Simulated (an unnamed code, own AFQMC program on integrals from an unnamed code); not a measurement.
# ScB (singlet): quantum Monte Carlo beside coupled cluster at distance Sc1–B2 = 2.075 Å, def2-SVP

Aim: compute ScB (singlet) with auxiliary-field quantum Monte Carlo on the same integrals as coupled cluster, and set the energies side by side.

Computed with the unnamed code, Gaussian basis, and an in-house AFQMC program on its integrals; all values are calculated. Level: def2-SVP, frozen cores.

To be run: Full CI; CCSD(T) on RHF; Full CI in the symmetry of the determinant; Full CI; PBE (unrestricted); CCSDT(Q) on RHF; CCSDTQ on RHF; r2SCAN (unrestricted); PBE0 (unrestricted); B3LYP (unrestricted); wB97M-V (unrestricted); B2PLYP (unrestricted); Phaseless AFQMC, CISD trial on RHF; Phaseless AFQMC, single-determinant trial on RHF; Free-projection AFQMC, CISD trial on RHF; Phaseless AFQMC, CISD trial on RHF; Phaseless AFQMC, CISD trial on RHF; UHF; CCSD(T) on UHF; CCSDT(Q) on UHF; Phaseless AFQMC, CISD trial on UHF; Phaseless AFQMC, single-determinant trial on UHF; Free-projection AFQMC, CISD trial on UHF; Phaseless AFQMC, CISD trial on UHF; Phaseless AFQMC, CISD trial on UHF.

11 further runs of the same task are left out: 1 for a known fault of the program, 10 that didn't finish.

## (1) The geometry

The geometry derives from a PBE0/def2-TZVP stationary point (not a proven minimum). One bond is set to the value named and the two fragments are kept rigid.

2 atoms, charge 0, spin multiplicity 1.

Atoms are counted from 1 here; the program's logs count them from 0.

Bond lengths: Sc1–B2 2.075 Å.

Coordinates:

```xyz
2

Sc    0.0000    0.0000    0.0000
B     0.0000    0.0000    2.0750
```

## (2) Full CI

in.yaml

```yaml
crystal:
  periodic: [false, false, false]
  atoms:
    - {symbol: Sc, position_ang: [0.000000, 0.000000, 0.000000]}
    - {symbol: B, position_ang: [0.000000, 0.000000, 2.075000]}
basis:
  gaussian: {orbitals: def2-SVP}
correlation: {method: fci, electrons: outside_noble_gas}
```

Command:

```bash
$ dft run in.yaml --threads 1 --pin off --events-out ev --progress --plain --max-ram 24576MiB --backend cuda --devices 0, --max-vram 18GiB
```

Standard output, shortened:

```text
Functional definition: HF
  name "HF"
  cite "Fock, Z. Phys. 61, 126 (1930) doi:10.1007/BF01340294"
  parent pbe
[...]
850 factors; integrals over basis functions are off by at most 1.8e-7 eV
[...]
mean field -21335.20252047 eV, -784.0542311078 hartree, gradient 2.3e-6 eV, S^2 0.000000; 20 other end points of the search recorded, 0 dependent functions left out; unrestricted orbitals would lower it
[...]
determinant -21335.05744225 eV, -784.0488995813 hartree, with singles and doubles -21339.64287436 eV, -784.2174111032 hartree
determinant -21331.92349025 eV, -783.9337289696 hartree, with singles and doubles -21335.07686324 eV, -784.0496132895 hartree
determinant -21331.60362047 eV, -783.9219739721 hartree, with singles and doubles -21334.95555788 eV, -784.0451553999 hartree
unrestricted determinant -21337.15797727 eV, -784.1260928195 hartree, S^2 1.9657
10 core orbitals not correlated: weight in the atoms' cores, before any rotation towards them, 0.999 or more for the frozen orbitals, at most 0.001 for the correlated occupied ones
reference -21335.05744225 eV, -784.0488995813 hartree; 3, 3 occupied and 32, 32 virtual orbitals, 850 factors
state -21340.37097474 eV, -784.2441682986 hartree
Total energy: -21340.37097474 eV, -784.2441682986 hartree
```

Wall time 18 s (1 × NVIDIA H100 80GB HBM3 with 1 thread of AMD EPYC 7R13 (Zen 3), shared host); peak host memory 1.6 GiB.

From the report: 10,708,704 determinants, symmetry B2.

## (3) CCSD(T) on RHF

in.yaml: that of step 2 with these lines changed.

```diff
@@ -7,2 +7,3 @@
   gaussian: {orbitals: def2-SVP}
-correlation: {method: fci, electrons: outside_noble_gas}
+magnetization: {spin_polarized: false}
+correlation: {method: ccsd_t, electrons: outside_noble_gas, hamiltonian_folder: ham}
```

Same command.

Standard output, shortened:

```text
Functional definition: HF
  name "HF"
  cite "Fock, Z. Phys. 61, 126 (1930) doi:10.1007/BF01340294"
  parent pbe
[...]
492 factors; integrals over basis functions are off by at most 9.2e-4 eV
[...]
mean field -21335.20250689 eV, -784.0542306085 hartree, gradient 2.0e-6 eV, S^2 0.000000; 24 other end points of the search recorded, 0 dependent functions left out; unrestricted orbitals would lower it
[...]
reference -21335.05742287 eV, -784.0488988692 hartree; 3, 3 occupied and 32, 32 virtual orbitals, 492 factors
second order -3.67594286 eV of doubles, -0.00000000 eV of singles
cycle   1  -4.59715460 eV  change    6.9e-6 eV  update   6.2e-6
cycle   2  -4.59715434 eV  change    2.6e-7 eV  update   5.1e-6
perturbative correction -0.53344931 eV, -0.0196039006 hartree
Total energy: -21340.18802652 eV, -784.2374450756 hartree
```

Run time: 14 s. Hardware: 1 × NVIDIA H100 80GB HBM3 with 1 thread of AMD EPYC 7R13 (Zen 3), shared host; peak host memory 1.6 GiB.

From the report: correlation -5.1306 eV; T1 0.139; largest double amplitude 0.31.

This run also writes the integrals to the folder ham.

## (4) Full CI in the symmetry of the determinant

in.yaml

```yaml
crystal:
  periodic: [false, false, false]
  atoms:
    - {symbol: Sc, position_ang: [0.000000, 0.000000, 0.000000]}
    - {symbol: B, position_ang: [0.000000, 0.000000, 2.075000]}
basis:
  gaussian: {orbitals: def2-SVP, occupation: {up: {"A1": 8, "B1": 3, "B2": 2}, down: {"A1": 8, "B1": 3, "B2": 2}}}
correlation: {method: fci, electrons: outside_noble_gas}
```

Launched as before.

Standard output, shortened:

```text
Functional definition: HF
  name "HF"
  cite "Fock, Z. Phys. 61, 126 (1930) doi:10.1007/BF01340294"
  parent pbe
[...]
850 factors; integrals over basis functions are off by at most 1.8e-7 eV
[...]
mean field -21335.05744225 eV, -784.0488995813 hartree, gradient 2.7e-6 eV, S^2 0.000000; 0 other end points of the search recorded, 0 dependent functions left out; unrestricted orbitals would lower it
[...]
unrestricted determinant -21337.48802134 eV, -784.1382217156 hartree, S^2 1.9604
10 core orbitals not correlated: weight in the atoms' cores, before any rotation towards them, 0.999 or more for the frozen orbitals, at most 0.001 for the correlated occupied ones
reference -21335.05744225 eV, -784.0488995813 hartree; 3, 3 occupied and 32, 32 virtual orbitals, 850 factors
state -21340.32500439 eV, -784.2424789194 hartree
Total energy: -21340.32500439 eV, -784.2424789194 hartree
```

Wall time 5.5 s (1 × NVIDIA H100 80GB HBM3 with 1 thread of AMD EPYC 7R13 (Zen 3), shared host); peak host memory 1.6 GiB.

From the report: 10,710,353 determinants, symmetry A1.

## (5) Full CI

in.yaml

```yaml
hamiltonian:
  integrals:
    folder: ../ham
correlation: {method: fci}
```

Launched as before.

Standard output:

```text
Functional definition: HF
  name "HF"
  cite "Fock, Z. Phys. 61, 126 (1930) doi:10.1007/BF01340294"
  parent pbe
  exchange = exact_x
  correlation = 0
reference -21335.05742287 eV, -784.0488988692 hartree; 3, 3 occupied and 32, 32 virtual orbitals, 492 factors
state -21340.37094145 eV, -784.2441670754 hartree
Total energy: -21340.37094145 eV, -784.2441670754 hartree
```

Run time: 7.5 s. Hardware: 1 × NVIDIA H100 80GB HBM3 with 1 thread of AMD EPYC 7R13 (Zen 3), shared host; peak host memory 1.6 GiB.

From the report: 10,708,704 determinants.

## (6) PBE (unrestricted)

in.yaml

```yaml
crystal:
  periodic: [false, false, false]
  atoms:
    - {symbol: Sc, position_ang: [0.000000, 0.000000, 0.000000]}
    - {symbol: B, position_ang: [0.000000, 0.000000, 2.075000]}
basis:
  gaussian: {orbitals: def2-SVP}
magnetization: {spin_polarized: true, initial_magnetization: 0}
hamiltonian: {xc: {name: PBE}}
output: {orbitals: {seedname: orbitals}}
```

Command:

```bash
$ dft run in.yaml --threads 1 --pin off --events-out ev --progress --plain --max-ram 8192MiB --backend cpu
```

Standard output, shortened:

```text
Functional definition: PBE
  name "PBE"
  cite "Perdew, Burke & Ernzerhof, Phys. Rev. Lett. 77, 3865 (1996) doi:10.1103/PhysRevLett.77.3865"
  parent pbe
[...]
536 factors; their error is unknown
[...]
mean field -21359.47219009 eV, -784.9461250156 hartree, gradient 1.5e-6 eV, S^2 2.015628; 22 other end points of the search recorded, 0 dependent functions left out
reference -21359.47224139 eV, -784.9461269010 hartree; 13, 13 occupied and 32, 32 virtual orbitals, 536 factors
Total energy: -21359.47224139 eV, -784.9461269010 hartree
```

Run time: 34 s. Hardware: 1 thread of AMD EPYC 7R13 (Zen 3), shared host; peak memory 1.6 GiB.

From the report: ⟨S²⟩ of the determinant 2.016 (pure singlet: 0.00). The determinant is far from a pure spin state, so its energy mixes those of several spin states (harmless only where they are near-degenerate, as at dissociation).

## (7) CCSDT(Q) on RHF

in.yaml

```yaml
crystal:
  periodic: [false, false, false]
  atoms:
    - {symbol: Sc, position_ang: [0.000000, 0.000000, 0.000000]}
    - {symbol: B, position_ang: [0.000000, 0.000000, 2.075000]}
basis:
  gaussian: {orbitals: def2-SVP}
magnetization: {spin_polarized: false}
correlation: {method: ccsdt_q, electrons: outside_noble_gas}
```

Command:

```bash
$ dft run in.yaml --threads 1 --pin off --events-out ev --progress --plain --max-ram 24576MiB --backend cuda --devices 0, --max-vram 18GiB
```

Standard output, shortened:

```text
Functional definition: HF
  name "HF"
  cite "Fock, Z. Phys. 61, 126 (1930) doi:10.1007/BF01340294"
  parent pbe
[...]
850 factors; integrals over basis functions are off by at most 1.8e-7 eV
[...]
mean field -21335.20252047 eV, -784.0542311078 hartree, gradient 2.3e-6 eV, S^2 0.000000; 24 other end points of the search recorded, 0 dependent functions left out; unrestricted orbitals would lower it
[...]
reference -21335.05744225 eV, -784.0488995813 hartree; 3, 3 occupied and 32, 32 virtual orbitals, 850 factors
second order -3.67600860 eV of doubles, -0.00000000 eV of singles
cycle   1  -3.93028570 eV  change   -2.5e-1 eV  update   1.9e-1
[...]
cycle  10  -5.13879811 eV  change    1.4e-7 eV  update   1.1e-7
perturbative correction -0.13251620 eV, -0.0048698804 hartree
Total energy: -21340.32875656 eV, -784.2426168092 hartree
```

Run time: 17 s. Hardware: 1 × NVIDIA H100 80GB HBM3 with 1 thread of AMD EPYC 7R13 (Zen 3), shared host; peak host memory 1.6 GiB.

From the report: correlation -5.2713 eV; T1 0.122; largest double amplitude 0.45.

## (8) CCSDTQ on RHF

in.yaml: that of step 7 with these lines changed.

```diff
@@ -8,2 +8,2 @@
 magnetization: {spin_polarized: false}
-correlation: {method: ccsdt_q, electrons: outside_noble_gas}
+correlation: {method: ccsdtq, electrons: outside_noble_gas}
```

The command is unchanged.

Standard output, shortened:

```text
Functional definition: HF
  name "HF"
  cite "Fock, Z. Phys. 61, 126 (1930) doi:10.1007/BF01340294"
  parent pbe
[...]
850 factors; integrals over basis functions are off by at most 1.8e-7 eV
[...]
mean field -21335.20252047 eV, -784.0542311078 hartree, gradient 2.3e-6 eV, S^2 0.000000; 24 other end points of the search recorded, 0 dependent functions left out; unrestricted orbitals would lower it
[...]
reference -21335.05744225 eV, -784.0488995813 hartree; 3, 3 occupied and 32, 32 virtual orbitals, 850 factors
second order -3.67600860 eV of doubles, -0.00000000 eV of singles
cycle   1  -3.93028570 eV  change   -2.5e-1 eV  update   1.9e-1
[...]
cycle  13  -5.25525707 eV  change   -2.2e-7 eV  update   3.7e-7
WARN: these amplitudes may be one of several solutions (largest doubles amplitude 0.66, level shift 0.00 eV)
Total energy: -21340.31269932 eV, -784.2420267165 hartree
```

It took 16 s on 1 × NVIDIA H100 80GB HBM3 with 1 thread of AMD EPYC 7R13 (Zen 3), shared host; peak host memory 1.6 GiB.

From the report: correlation -5.2553 eV; T1 0.118; largest double amplitude 0.66. The report flags that the cluster equations may have other roots.

## (9) r2SCAN (unrestricted)

in.yaml: that of step 8 with these lines changed.

```diff
@@ -7,3 +7,3 @@
   gaussian: {orbitals: def2-SVP}
-magnetization: {spin_polarized: false}
-correlation: {method: ccsdtq, electrons: outside_noble_gas}
+magnetization: {spin_polarized: true, initial_magnetization: 0}
+hamiltonian: {xc: {name: r2SCAN}}
```

Command:

```bash
$ dft run in.yaml --threads 1 --pin off --events-out ev --progress --plain --max-ram 8192MiB --backend cpu
```

Standard output, shortened:

```text
Functional definition: r2SCAN
  name "r2SCAN"
  cite "Furness, Kaplan, Ning, Perdew & Sun, J. Phys. Chem. Lett. 11, 8208 (2020) doi:10.1021/acs.jpclett.0c02405"
  cite "Furness, Kaplan, Ning, Perdew & Sun, J. Phys. Chem. Lett. 11, 9248 (2020) doi:10.1021/acs.jpclett.0c03077"
  parent r2scan
[...]
536 factors; their error is unknown
[...]
mean field -21365.32854980 eV, -785.1613422655 hartree, gradient 1.5e-6 eV, S^2 2.035353; 16 other end points of the search recorded, 0 dependent functions left out
reference -21365.32857992 eV, -785.1613433723 hartree; 13, 13 occupied and 32, 32 virtual orbitals, 536 factors
Total energy: -21365.32857992 eV, -785.1613433723 hartree
```

It took 45 s on 1 thread of AMD EPYC 7R13 (Zen 3), shared host; peak memory 1.6 GiB.

From the report: ⟨S²⟩ of the determinant 2.035 (pure singlet: 0.00). The determinant is far from a pure spin state, so its energy mixes those of several spin states (harmless only where they are near-degenerate, as at dissociation).

## (10) PBE0 (unrestricted)

in.yaml: that of step 9 with these lines changed.

```diff
@@ -8,2 +8,3 @@
 magnetization: {spin_polarized: true, initial_magnetization: 0}
-hamiltonian: {xc: {name: r2SCAN}}
+hamiltonian: {xc: {name: PBE0}}
+output: {orbitals: {seedname: orbitals}}
```

Same command.

Standard output, shortened:

```text
Functional definition: PBE0
  name "PBE0"
  cite "Adamo & Barone, J. Chem. Phys. 110, 6158 (1999) doi:10.1063/1.478522"
  cite "Perdew, Burke & Ernzerhof, Phys. Rev. Lett. 77, 3865 (1996) doi:10.1103/PhysRevLett.77.3865"
  parent pbe
[...]
492 factors; integrals over basis functions are off by at most 9.2e-4 eV
[...]
mean field -21360.35517803 eV, -784.9785742239 hartree, gradient 1.5e-6 eV, S^2 2.030627; 16 other end points of the search recorded, 0 dependent functions left out
reference -21360.35521685 eV, -784.9785756505 hartree; 13, 13 occupied and 32, 32 virtual orbitals, 492 factors
Total energy: -21360.35521685 eV, -784.9785756505 hartree
```

Run time: 18 s. Hardware: 1 thread of AMD EPYC 7R13 (Zen 3), shared host; peak memory 1.6 GiB.

From the report: ⟨S²⟩ of the determinant 2.031 (pure singlet: 0.00). The determinant is far from a pure spin state, so its energy mixes those of several spin states (harmless only where they are near-degenerate, as at dissociation).

## (11) B3LYP (unrestricted)

in.yaml: that of step 10 with these lines changed.

```diff
@@ -8,3 +8,2 @@
 magnetization: {spin_polarized: true, initial_magnetization: 0}
-hamiltonian: {xc: {name: PBE0}}
-output: {orbitals: {seedname: orbitals}}
+hamiltonian: {xc: {name: B3LYP}}
```

Same command.

Standard output, shortened:

```text
Functional definition: B3LYP
  name "B3LYP"
  cite "Stephens, Devlin, Chabalowski & Frisch, J. Phys. Chem. 98, 11623 (1994) doi:10.1021/j100096a001"
  cite "Becke, Phys. Rev. A 38, 3098 (1988) doi:10.1103/PhysRevA.38.3098"
  cite "Lee, Yang & Parr, Phys. Rev. B 37, 785 (1988) doi:10.1103/PhysRevB.37.785"
  cite "Vosko, Wilk & Nusair, Can. J. Phys. 58, 1200 (1980) doi:10.1139/p80-159"
[...]
492 factors; integrals over basis functions are off by at most 9.2e-4 eV
[...]
mean field -21367.04146521 eV, -785.2242907454 hartree, gradient 2.4e-6 eV, S^2 2.021193; 12 other end points of the search recorded, 0 dependent functions left out
reference -21367.04166217 eV, -785.2242979838 hartree; 13, 13 occupied and 32, 32 virtual orbitals, 492 factors
Total energy: -21367.04166217 eV, -785.2242979838 hartree
```

Wall time 17 s (1 thread of AMD EPYC 7R13 (Zen 3), shared host); peak memory 1.6 GiB.

From the report: ⟨S²⟩ of the determinant 2.021 (pure singlet: 0.00). The determinant is far from a pure spin state, so its energy mixes those of several spin states (harmless only where they are near-degenerate, as at dissociation).

## (12) wB97M-V (unrestricted)

in.yaml: that of step 11 with these lines changed.

```diff
@@ -8,2 +8,3 @@
 magnetization: {spin_polarized: true, initial_magnetization: 0}
-hamiltonian: {xc: {name: B3LYP}}
+hamiltonian: {xc: {name: wB97M-V}}
+output: {orbitals: {seedname: orbitals}}
```

Same command.

Standard output, shortened:

```text
Functional definition: wB97M-V
  name "wB97M-V"
  cite "Mardirossian & Head-Gordon, J. Chem. Phys. 144, 214110 (2016) doi:10.1063/1.4952647"
  cite "Becke, J. Chem. Phys. 107, 8554 (1997) doi:10.1063/1.475007"
  cite "Vydrov & Van Voorhis, J. Chem. Phys. 133, 244103 (2010) doi:10.1063/1.3521275"
  # Of w^i u^j: cxij and so on, Table III.
[...]
  gx(w, u) = 1 - cx + cx01*u + cx10*w
[...]
492 factors; integrals over basis functions are off by at most 9.2e-4 eV
118 factors; integrals over basis functions are off by at most 3.1e-5 eV
[...]
mean field -21364.47606519 eV, -785.1300140338 hartree, gradient 4.3e-6 eV, S^2 1.846981; 20 other end points of the search recorded, 0 dependent functions left out
reference -21364.47611249 eV, -785.1300157721 hartree; 13, 13 occupied and 32, 32 virtual orbitals, 492 factors
Total energy: -21364.47611249 eV, -785.1300157721 hartree
```

It took 84 s on 1 thread of AMD EPYC 7R13 (Zen 3), shared host; peak memory 1.6 GiB.

From the report: ⟨S²⟩ of the determinant 1.847 (pure singlet: 0.00). The determinant is far from a pure spin state, so its energy mixes those of several spin states (harmless only where they are near-degenerate, as at dissociation).

## (13) B2PLYP (unrestricted)

in.yaml: that of step 12 with these lines changed.

```diff
@@ -8,3 +8,3 @@
 magnetization: {spin_polarized: true, initial_magnetization: 0}
-hamiltonian: {xc: {name: wB97M-V}}
-output: {orbitals: {seedname: orbitals}}
+hamiltonian: {xc: {name: B2PLYP}}
+correlation: {electrons: outside_noble_gas}
```

The command is unchanged.

Standard output, shortened:

```text
Functional definition: B2PLYP
  name "B2PLYP"
  cite "Grimme, J. Chem. Phys. 124, 034108 (2006) doi:10.1063/1.2148954"
  cite "Becke, Phys. Rev. A 38, 3098 (1988) doi:10.1103/PhysRevA.38.3098"
  cite "Lee, Yang & Parr, Phys. Rev. B 37, 785 (1988) doi:10.1103/PhysRevB.37.785"
[...]
492 factors; integrals over basis functions are off by at most 9.2e-4 eV
[...]
mean field -21358.17331806 eV, -784.8983923490 hartree, gradient 9.4e-7 eV, S^2 2.058083; 18 other end points of the search recorded, 0 dependent functions left out
10 core orbitals not correlated: weight in the atoms' cores, before any rotation towards them, 0.999 or more for the frozen orbitals, at most 0.001 for the correlated occupied ones
reference -21358.17344049 eV, -784.8983968483 hartree; 3, 3 occupied and 32, 32 virtual orbitals, 492 factors
second order -3.28140352 eV of doubles, -0.00000000 eV of singles
Total energy: -21359.05941945 eV, -784.9309559742 hartree
```

It took 25 s on 1 thread of AMD EPYC 7R13 (Zen 3), shared host; peak memory 1.6 GiB.

From the report: ⟨S²⟩ of the determinant 2.058 (pure singlet: 0.00). The determinant is far from a pure spin state, so its energy mixes those of several spin states (harmless only where they are near-degenerate, as at dissociation).

## (14) Phaseless AFQMC, CISD trial on RHF

It reads the integrals that the CCSD(T) run on this determinant wrote.

Command:

```bash
$ afqmc ham --method phaseless --trial cisd --walkers 4000 --populations 20 --least-time 60 --time-step 0.005 --steps-per-block 50 --equilibration-blocks 40 --max-blocks 4000 --target-error 0.00015 --factor-cut 1e-05 --seed 2501 --release-times 0.24,0.6,1.2,2,3,4.2 --release-step 0.04 --release-every 3 --taylor-order 6
```

Standard output:

```text
orbitals 35  electrons 3 3  factors 301 of 492
reference energy -784.04889887 Eh
CCSD correlation -0.16894205 Eh in 22 cycles, weight of the determinant in the CISD state 0.6499
energy of the start -784.217846 Eh
 block  time / (1/Eh)  mean weight  energy / Eh
     1     0.250  0.9998  -784.216629
     2     0.500  0.9999  -784.217301
     3     0.750  0.9998  -784.218723
     4     1.000  1.0000  -784.220112
     5     1.250  0.9999  -784.221539
     6     1.500  1.0000  -784.222968
     7     1.750  1.0000  -784.224068
     8     2.000  1.0000  -784.224794
     9     2.250  1.0001  -784.226117
    10     2.500  1.0001  -784.227146
    18     4.500  1.0000  -784.230960
    35     8.750  0.9999  -784.233519
    52    13.000  1.0000  -784.231522
    69    17.250  0.9998  -784.228710
    86    21.500  1.0003  -784.228266
   103    25.750  1.0001  -784.230248
   120    30.000  1.0003  -784.228146
   137    34.250  0.9999  -784.230334
   154    38.500  0.9998  -784.231295
   171    42.750  0.9998  -784.230989
   188    47.000  0.9999  -784.229438
   205    51.250  0.9999  -784.229610
   222    55.500  0.9994  -784.230892
   239    59.750  0.9998  -784.229602
   256    64.000  1.0001  -784.227740
   273    68.250  0.9994  -784.228199
   290    72.500  1.0001  -784.231764
   307    76.750  0.9995  -784.229862
   324    81.000  1.0001  -784.229753
   341    85.250  0.9995  -784.229738
   358    89.500  0.9996  -784.228619
   375    93.750  0.9995  -784.227878
   392    98.000  1.0004  -784.227649
   409   102.250  1.0001  -784.227022
   426   106.500  1.0002  -784.228401
   443   110.750  1.0004  -784.230462
   460   115.000  0.9998  -784.228388
   477   119.250  1.0001  -784.229004
   494   123.500  1.0002  -784.230518
   511   127.750  0.9999  -784.230281
   528   132.000  0.9997  -784.231691
   545   136.250  0.9989  -784.228415
   562   140.500  0.9995  -784.232327
   579   144.750  0.9996  -784.230202
   596   149.000  1.0001  -784.230675
   613   153.250  0.9997  -784.230492
   630   157.500  0.9995  -784.231068
   647   161.750  0.9997  -784.229994
   664   166.000  0.9998  -784.230791
   681   170.250  0.9999  -784.229000
error from the spread of 20 populations
released: time / (1/Eh)  energy / Eh  error  mean overlap
  0.24  -784.231200  0.000135  0.9996
  0.60  -784.232636  0.000137  1.0014
  1.20  -784.234259  0.000146  1.0032
  2.00  -784.236014  0.000166  1.0031
  3.00  -784.237489  0.000359  1.0056
  4.20  -784.236916  0.000593  1.0202
energy -784.229819 +/- 0.000109 Eh
```

Energy -21339.9805 ± 0.0030 eV. Caveats: constraint bias not in the error.

[end of part 1 of 3]
